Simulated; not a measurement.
# BN: equation of state, part 3 of 4

How stiff is BN, and at what volume does the pressure vanish? The cell is scaled evenly, atoms carried along, and solved with LAPW, PAW and all-electron datasets made for the crystal.

DFT PBEsol; a database cell (COD). «Crystal datasets» are all-electron PAW datasets made for this crystal. Earlier steps stand in the parts before.

### Step 9. Volume × 1.02, PAW

input.yaml reads:

```yaml
crystal:
  lattice:
    - [2.5205749141, 0.0, 0.0]
    - [-1.2602874571, 2.1828819078, 0.0]
    - [0.0, 0.0, 6.7053151929]
  atoms:
    - { symbol: B, position: [0.3333333333, 0.6666666667, 0.25] }
    - { symbol: B, position: [0.6666666667, 0.3333333333, 0.75] }
    - { symbol: "N", position: [0.3333333333, 0.6666666667, 0.75] }
    - { symbol: "N", position: [0.6666666667, 0.3333333333, 0.25] }
kpoints:
  mp_grid: { grid: [11, 11, 4] }
scf:
  occupations: { method: fermi_dirac, width: 0.03 }
hamiltonian:
  xc: pbesol
  pseudopotentials: { kind: paw }
output:
  forces: true
  stress: true
  eigenvalues: true
  efg: { contact_densities: true }
```

On the command line:

```
dft run input.yaml --threads 1 --pin off --max-ram 4096MiB --backend cpu --events-out ev --progress --plain --runs-dir out
```

The program printed:

```text
Engine: dft
Pseudopotentials: kind: paw
Pseudopotential: B, paw, valence charge 3, recommended cutoff 420 eV (normal)
Pseudopotential: N, paw, valence charge 5, recommended cutoff 420 eV (normal)
Functional definition: PBEsol
  exchange = pbesol_x
  correlation = pbesol_c
Crystal: 4 atoms, lattice volume = 36.893 Å³
Basis set: ecut = 420 eV, 713 PW (Γ), exchange–correlation on 36×36×90 points (8 copies of the dense FFT grid, shifted against one another)
Bands: 12, of which v1, the nominal top of the filled ones, is band 8 counted from 1 (7 counted from 0)
Symmetry: 24 space group operations
Space group: P63/mmc (ITA 194), of the structure as read, at distance tolerance 3.3e-5 Å
k-points: 48 of 484
Non-local potential: B, projectors of the file, l = 0: 2, l = 1: 2, l = 2: 1
Non-local potential: N, projectors of the file, l = 0: 2, l = 1: 2, l = 2: 1
PAW form: soft (Blöchl's): semilocal exchange-correlation on the pseudo side does not see the compensation charge
PAW frozen core: B, regenerated for the run's functional, and the local potential with it (the file was generated under x = pbe(κ = 0.804, μ = 0.2195149727645171), c = pbe(β = 0.06672455060314922))
PAW frozen core: N, regenerated for the run's functional, and the local potential with it (the file was generated under x = pbe(κ = 0.804, μ = 0.2195149727645171), c = pbe(β = 0.06672455060314922))
PAW one-centre angular grid: B, 110 points (default); XC on 64 Gauss nodes
PAW one-centre angular grid: N, 110 points (default); XC on 64 Gauss nodes
Initial density: superposition of atomic densities (neutral atoms: chi_scale 0, normalization atom), corrected by the library's trained network
Initial wavefunctions: pseudopotential atomic-orbital guess
Functional: x = pbesol(κ = 0.804, μ = 0.12345679012345678), c = pbesol(β = 0.046)
SCF iter   1: F=—  HF=-1067.552000 eV  |F-HF|=—  |Δ(HF+E_count)|=         —  Δρ=8.76e-3  dr2=2.52e-2  ethr=1.77e-3  ⟨swp⟩=6.5  Hψ=3546  notcnv=0
preconditioner: auto → none  [insulator: Δε(μ)=4.113 eV  Ē_g=15.512 eV  σ=0.030 eV  W_gap=1.00  n_scr=4 (ndim 8)  ℏωp=24.5 eV  f_vac=0.025  D(μ)=0.00/eV (n_scr^D=0)  ε∞_Penn≈3.5]
SCF iter   2: F=—  HF=-1067.546052 eV  |F-HF|=—  |Δ(HF+E_count)|=   5.95e-3  Δρ=3.16e-3  dr2=2.62e-3  ethr=1.57e-4  ⟨swp⟩=2.7  Hψ=1471  notcnv=0
SCF iter   3: F=—  HF=-1067.545425 eV  |F-HF|=—  |Δ(HF+E_count)|=   6.27e-4  Δρ=8.85e-4  dr2=1.78e-4  ethr=1.64e-5  ⟨swp⟩=2.0  Hψ=977  notcnv=0
SCF iter   4: F=—  HF=-1067.545510 eV  |F-HF|=—  |Δ(HF+E_count)|=   8.44e-5  Δρ=1.33e-4  dr2=3.19e-6  ethr=1.11e-6  ⟨swp⟩=2.7  Hψ=978  notcnv=0
SCF iter   5: F=—  HF=-1067.545511 eV  |F-HF|=—  |Δ(HF+E_count)|=   1.60e-6  Δρ=1.64e-5  dr2=4.78e-8  ethr=1.99e-8  ⟨swp⟩=2.3  Hψ=898  notcnv=0
SCF iter   6: F=-1067.545512 eV  HF=-1067.545512 eV  |F-HF|=1.13e-9  |Δ(HF+E_count)|=   7.18e-8  Δρ=1.34e-6  dr2=3.73e-10  ethr=2.99e-10  ⟨swp⟩=2.4  Hψ=2204  notcnv=0
SCF 1 converged in 6 iterations: F = -1067.545512 eV  dr2 = 3.73e-10
SCF converged after 6 iterations
Free energy (F): -1067.545512 eV
Harris-Foulkes:  -1067.545512 eV  (|F-HF|=1.13e-9)
Internal energy: -1067.545512 eV  (E = F + TS)
E sigma→0 (E₀):  -1067.545512 eV
Fermi energy:    6.584740 eV
--- Per-component energies (eV) ---
  E_band       = -41.899466
  E_kinetic    = 363.548811
  E_local      = -696.539319  (includes V_loc(G=0)·N_el)
  E_nonlocal   = 115.561387
  E_hartree    = 223.958595
  E_xc         = -181.942869
  E_vxc        = -226.706726  (∫ρ·V_xc dr)
  E_paw        = -397.618234  (= ΣΔE_a)
  E_vpaw       = -45.681284  (= ΣTr[D̂ρ^β])
  E_aug_tail   = 0.000195  (compensation charges beyond the density's cutoff)
  E_ewald      = -494.599697
  E_core_change = 0.085620  (= ΣΔE_core)
  E_smearing   = -0.000000  (= −TS)
  E_closure    = 0.000000  (closes the sum)
  Σ components = -1067.545512   (vs F -1067.545512, Δ=0.00e0)
--- Forces (eV/Å), atoms counted from 1 ---
  atom   1  B      0.00000000     0.00000000    -0.00000000
  atom   2  B      0.00000000    -0.00000000     0.00000000
  atom   3  N     -0.00000000     0.00000000     0.00000000
  atom   4  N      0.00000000    -0.00000000    -0.00000000
  max |Σ_I F_I| component: 4.63e-16 eV/Å
--- Stress (GPa, compression-positive) ---
       -6.661878      -0.000000      -0.000000
       -0.000000      -6.661878      -0.000000
       -0.000000      -0.000000       0.659692
  P = ⅓ Tr σ = -4.2214 GPa (-42.214 kbar)
--- PAW observables at the nuclei: V_zz in 10²¹ V/m², potentials from the cell's mean, atoms counted from 1 ---
  atom   1  B  V_zz =    +2.756860   η = 0.0000   by run symmetry: allowed
            electrostatic potential = -321.775743 V   contact ρ = 482.050007 e/Å³
  atom   2  B  V_zz =    +2.756860   η = 0.0000   by run symmetry: allowed
            electrostatic potential = -321.775743 V   contact ρ = 482.050007 e/Å³
  atom   3  N  V_zz =    -0.297389   η = 0.0000   by run symmetry: allowed
            electrostatic potential = -511.483340 V   contact ρ = 1401.162670 e/Å³
  atom   4  N  V_zz =    -0.297389   η = 0.0000   by run symmetry: allowed
            electrostatic potential = -511.483340 V   contact ρ = 1401.162670 e/Å³
--- Band table (eV; the first three rows and the last of 48) ---
  k-point 0: bands = ["-13.1898", "-12.9062", "-1.7085", "0.3838", "3.1133", "3.1133", "3.1473", "3.1473", "9.4417", "14.4398", "15.8059", "15.8059"]
  k-point 1: bands = ["-13.1505", "-12.9500", "-1.4545", "0.0031", "3.1186", "3.1186", "3.1421", "3.1421", "10.1298", "13.5395", "15.8230", "15.8230"]
  k-point 2: bands = ["-13.0525", "-13.0525", "-0.7845", "-0.7845", "3.1297", "3.1297", "3.1297", "3.1297", "11.7665", "11.7665", "15.8641", "15.8641"]
  k-point 47: bands = ["-9.4847", "-9.4847", "-3.5702", "-3.5702", "-2.3064", "-2.3064", "4.3276", "4.3276", "9.0391", "9.0391", "16.2852", "16.2852"]
```

Run time: 2.2 s. Hardware: 1 thread of Arm Neoverse V1, shared host; peak memory 0.3 GiB.

This run gives: pressure -4.22 GPa; gap on the k mesh 4.22 eV; Vzz B1 2.76 (η = 0.00), N3 -0.30 (η = 0.00) (10²¹ V/m²).

### Step 10. Volume × 1.02, crystal datasets

input.yaml: that of step 9 with these lines changed.

```diff
@@ -16,3 +16,3 @@
   xc: pbesol
-  pseudopotentials: { kind: paw }
+  pseudopotentials: { kind: all_electron, datasets: crystal }
 output:
```

On the command line:

```
dft run input.yaml --threads 1 --pin off --max-ram 4096MiB --backend cpu --events-out ev --progress --plain --runs-dir out
```

The program printed:

```text
hamiltonian.pseudopotentials.datasets: crystal makes datasets for this crystal and solves the spheres of its atoms anew in each pass: cutoff 560.0 eV, the density's 2240.0 eV; for an error of 0.50 meV an atom under PBE, 2.0 meV for the cell; an energy difference from a run of another recipe may be off by several times the error for the cell, under r2SCAN by more, where some 0.1 meV an atom stays at smaller errors; B in spheres of 0.656 Å, 3 of its electrons in bands, 2 on its site; N in spheres of 0.794 Å, 5 of its electrons in bands; only band paths and densities of states list, in semicore columns, the levels of the semicore shells that are solved separately: 1s of B
Engine: dft
Pseudopotentials: kind: all_electron
Pseudopotential: B, paw, valence charge 5, recommended cutoff 560 eV (normal), Koelling and Harmon's equation, gaussian nucleus
Pseudopotential: N, paw, valence charge 5, recommended cutoff 560 eV (normal), Koelling and Harmon's equation, gaussian nucleus
Functional definition: PBEsol
  exchange = pbesol_x
  correlation = pbesol_c
Crystal: 4 atoms, lattice volume = 36.893 Å³
Basis set: ecut = 560 eV, 1117 PW (Γ), exchange–correlation on 40×40×108 points (8 copies of the dense FFT grid, shifted against one another)
Bands: 12, of which v1, the nominal top of the filled ones, is band 8 counted from 1 (7 counted from 0)
Symmetry: 24 space group operations
Space group: P63/mmc (ITA 194), of the structure as read, at distance tolerance 3.3e-5 Å
k-points: 48 of 484
Non-local potential: B, projectors of the file, l = 0: 1, l = 1: 1
Non-local potential: N, projectors of the file, l = 0: 1, l = 1: 1
PAW form: soft (Blöchl's): semilocal exchange-correlation on the pseudo side does not see the compensation charge
PAW one-centre angular grid: B, 110 points (default); XC on its mesh's 1837 points in the sphere
PAW one-centre angular grid: N, 110 points (default); XC on its mesh's 1879 points in the sphere
Initial density: superposition of atomic densities (neutral atoms: chi_scale 0, normalization atom)
Initial wavefunctions: pseudopotential atomic-orbital guess
Functional: x = pbesol(κ = 0.804, μ = 0.12345679012345678), c = pbesol(β = 0.046)
iter 1 solved again at ethr=5.97e-2 eV; its pass at ethr=1.00e-1 eV (dr2=9.56e0 eV) is discarded
SCF iter   1: F=—  HF=-4323.261411 eV  |F-HF|=—  |Δ(HF+E_count)|=         —  Δρ=1.66e-1  dr2=9.62e0  ethr=5.97e-2  ⟨swp⟩=2.0  Hψ=3540  notcnv=0
preconditioner: auto → none  [insulator: Δε(μ)=6.055 eV  Ē_g=16.916 eV  σ=0.030 eV  W_gap=1.00  n_scr=4 (ndim 8)  ℏωp=24.5 eV  f_vac=0.000  D(μ)=0.00/eV (n_scr^D=0)  ε∞_Penn≈3.1]
SCF iter   2: F=—  HF=-4320.652121 eV  |F-HF|=—  |Δ(HF+E_count)|=    2.61e0  Δρ=7.25e-2  dr2=1.08e0  ethr=5.97e-2  ⟨swp⟩=3.2  Hψ=1603  notcnv=0  defer=3
SCF iter   3: F=—  HF=-4320.393027 eV  |F-HF|=—  |Δ(HF+E_count)|=   2.59e-1  Δρ=2.20e-2  dr2=1.23e-1  ethr=6.76e-3  ⟨swp⟩=3.3  Hψ=1510  notcnv=0  defer=3
iter 4 solved again at ethr=7.12e-5 eV; its pass at ethr=7.69e-4 eV (dr2=1.14e-2 eV) is discarded
SCF iter   4: F=—  HF=-4320.390662 eV  |F-HF|=—  |Δ(HF+E_count)|=   2.36e-3  Δρ=6.42e-3  dr2=1.09e-2  ethr=7.12e-5  ⟨swp⟩=3.2  Hψ=2883  notcnv=0  defer=41
SCF iter   5: F=—  HF=-4320.391548 eV  |F-HF|=—  |Δ(HF+E_count)|=   8.86e-4  Δρ=9.78e-4  dr2=2.03e-4  ethr=6.79e-5  ⟨swp⟩=3.5  Hψ=1334  notcnv=0  defer=22
SCF iter   6: F=—  HF=-4320.393018 eV  |F-HF|=—  |Δ(HF+E_count)|=   1.47e-3  Δρ=2.75e-4  dr2=1.30e-5  ethr=1.27e-6  ⟨swp⟩=3.8  Hψ=1824  notcnv=0  defer=3
SCF iter   7: F=—  HF=-4320.393025 eV  |F-HF|=—  |Δ(HF+E_count)|=   7.49e-6  Δρ=3.14e-5  dr2=6.75e-8  ethr=8.15e-8  ⟨swp⟩=3.1  Hψ=1209  notcnv=0  defer=3
SCF iter   8: F=-4320.393025 eV  HF=-4320.393025 eV  |F-HF|=9.13e-9  |Δ(HF+E_count)|=   2.57e-7  Δρ=8.74e-6  dr2=1.65e-8  ethr=4.22e-10  ⟨swp⟩=3.3  Hψ=1332  notcnv=0  defer=1
SCF 1 converged in 8 iterations: F = -4320.393019 eV  dr2 = 1.65e-8
  Residual-converged pass: ⟨swp⟩=3.6  Hψ=1263  notcnv=0  max |occ|·‖R‖ = 6.4e-6 eV (tolerance 6.7e-6 eV)  dr2=1.68e-8  dr2_onsite=9.30e-9  max |Δocc| = 0.0e0
SCF converged after 8 iterations
Free energy (F): -4320.393019 eV
Harris-Foulkes:  -4320.393019 eV  (|F-HF|=9.13e-9)
Internal energy: -4320.393019 eV  (E = F + TS)
E sigma→0 (E₀):  -4320.393019 eV
Past the cutoff: the bands carry plane waves up to 1.75 times it, of which those up to 1.5 times it add -0.000148 eV an atom, each by itself; the spheres take 0.000166 eV an atom off the energy for waves past 1.75 times it
By the cutoff:   a pressure is off by up to 0.008 GPa (1.2 times the spheres' own share and the shells' term, over an atom's volume, and 0.004 GPa: a bound that held against runs at twice the plane waves)
Past the cutoffs: a stress includes 0.0048 GPa for waves and charges beyond them, in addition to the slope of what the spheres take
In the spheres:  the bands' charges fall short by 8.5e-8 e at most (sound up to 1e-3), those of shells solved beside the bands by 5.6e-9 e (sound up to 5e-4)
Fermi energy:    6.765966 eV
--- Per-component energies (eV) ---
  The terms above E_closure are by the made datasets' own strengths, without shells solved beside the bands.
--- Forces (eV/Å), atoms counted from 1 ---
  atom   1  B     -0.00000000     0.00000000    -0.00000000
  atom   2  B      0.00000000    -0.00000000     0.00000000
  atom   3  N     -0.00000000     0.00000000    -0.00000000
  atom   4  N      0.00000000    -0.00000000     0.00000000
  max |Σ_I F_I| component: 5.55e-17 eV/Å
--- Stress (GPa, compression-positive) ---
       -6.699441      -0.000000       0.000000
       -0.000000      -6.699441      -0.000000
        0.000000      -0.000000       0.681674
  P = ⅓ Tr σ = -4.2391 GPa (-42.391 kbar)
  It holds what live shells' own plane waves past their cutoff add
--- PAW observables at the nuclei: V_zz in 10²¹ V/m², potentials from the cell's mean, atoms counted from 1 ---
  atom   1  B  V_zz =    +2.825354   η = 0.0000   by run symmetry: allowed
            electrostatic potential = -320.994798 V   contact ρ = 482.066988 e/Å³
  atom   2  B  V_zz =    +2.825354   η = 0.0000   by run symmetry: allowed
            electrostatic potential = -320.994798 V   contact ρ = 482.066988 e/Å³
  atom   3  N  V_zz =    -0.135037   η = 0.0000   by run symmetry: allowed
            electrostatic potential = -510.660843 V   contact ρ = 1401.403344 e/Å³
  atom   4  N  V_zz =    -0.135037   η = 0.0000   by run symmetry: allowed
            electrostatic potential = -510.660843 V   contact ρ = 1401.403344 e/Å³
--- Band table (eV; the first three rows and the last of 48) ---
  k-point 0: bands = ["-13.0077", "-12.7242", "-1.5252", "0.5669", "3.2902", "3.2902", "3.3255", "3.3255", "9.6277", "14.6241"]
  k-point 1: bands = ["-12.9683", "-12.7680", "-1.2711", "0.1868", "3.2953", "3.2953", "3.3203", "3.3203", "10.3164", "13.7268"]
  k-point 2: bands = ["-12.8704", "-12.8704", "-0.6009", "-0.6009", "3.3078", "3.3078", "3.3078", "3.3078", "11.9543", "11.9543"]
  k-point 47: bands = ["-9.3025", "-9.3025", "-3.3876", "-3.3876", "-2.1240", "-2.1240", "4.5108", "4.5108", "9.2209", "9.2209"]
```

Run time: 8.6 s. Hardware: 1 thread of Arm Neoverse V1, shared host; peak memory 0.48 GiB.

Read from it: pressure -4.24 GPa; gap on the k mesh 4.21 eV; Vzz B1 2.83 (η = 0.00), N3 -0.14 (η = 0.00) (10²¹ V/m²).

### Step 11. Volume × 1.06, LAPW

input.yaml reads:

```yaml
crystal:
  lattice:
    - [2.5531020489, 0.0, 0.0]
    - [-1.2765510245, 2.2110512328, 0.0]
    - [0.0, 0.0, 6.7918449327]
  atoms:
    - { symbol: B, position: [0.3333333333, 0.6666666667, 0.25] }
    - { symbol: B, position: [0.6666666667, 0.3333333333, 0.75] }
    - { symbol: "N", position: [0.3333333333, 0.6666666667, 0.75] }
    - { symbol: "N", position: [0.6666666667, 0.3333333333, 0.25] }
kpoints:
  mp_grid: { grid: [11, 11, 4] }
  band_path:
    path:
      - [0.0, 0.0, 0.0]
      - [0.5, 0.0, 0.0]
      - [0.3333333333, 0.3333333333, 0.0]
      - [0.0, 0.0, 0.0]
      - [0.0, 0.0, 0.5]
      - [0.5, 0.0, 0.5]
      - [0.3333333333, 0.3333333333, 0.5]
      - [0.0, 0.0, 0.5]
      - [0.5, 0.0, 0.5]
    npoints: 5
scf:
  occupations: { method: fermi_dirac, width: 0.03 }
hamiltonian:
  xc: pbesol
  pseudopotentials: { kind: all_electron, lapw: { basis_error: 0.0005 } }
output:
  forces: true
  stress: true
  eigenvalues: true
```

On the command line:

```
dft run input.yaml --threads 1 --pin off --max-ram 4096MiB --backend cpu --events-out ev --progress --plain --runs-dir out
```

The program printed, cut to the lines that bear on the results:

```text
LAPW: plane waves up to 12.004 Å⁻¹, error target 5.0e-4 eV per atom; small_component_spin mean_spin; B in spheres of 0.697 Å, 5 of its electrons in bands, Dirac shells []; N in spheres of 0.777 Å, 7 of its electrons in bands, Dirac shells []
[...]
Pseudopotentials: kind: all_electron
Pseudopotential: B, LAPW, valence charge 5, Koelling and Harmon's equation, gaussian nucleus
[...]
--- Stress (GPa, compression-positive) ---
      -18.737785       0.000000       0.000000
        0.000000     -18.737785       0.000000
        0.000000       0.000000       0.380388
  P = ⅓ Tr σ = -12.3651 GPa (-123.651 kbar)
--- Band table (eV; the first three rows and the last of 48) ---
  k-point 0: bands = ["-368.7899", "-368.7899", "-166.6644", "-166.6644", "-13.1275", "-12.8674", "-1.6418", "0.3483", "2.8943", "2.8943", "2.9276", "2.9276", "9.1939", "13.9979", "15.3074", "15.3074"]
[...]
```

Run time: 32 s. Hardware: 1 thread of Arm Neoverse V1, shared host; peak memory 0.43 GiB.

This run gives: pressure -12.37 GPa; gap 4.09 eV, indirect from M–K to M.

[end of part 3 of 4]
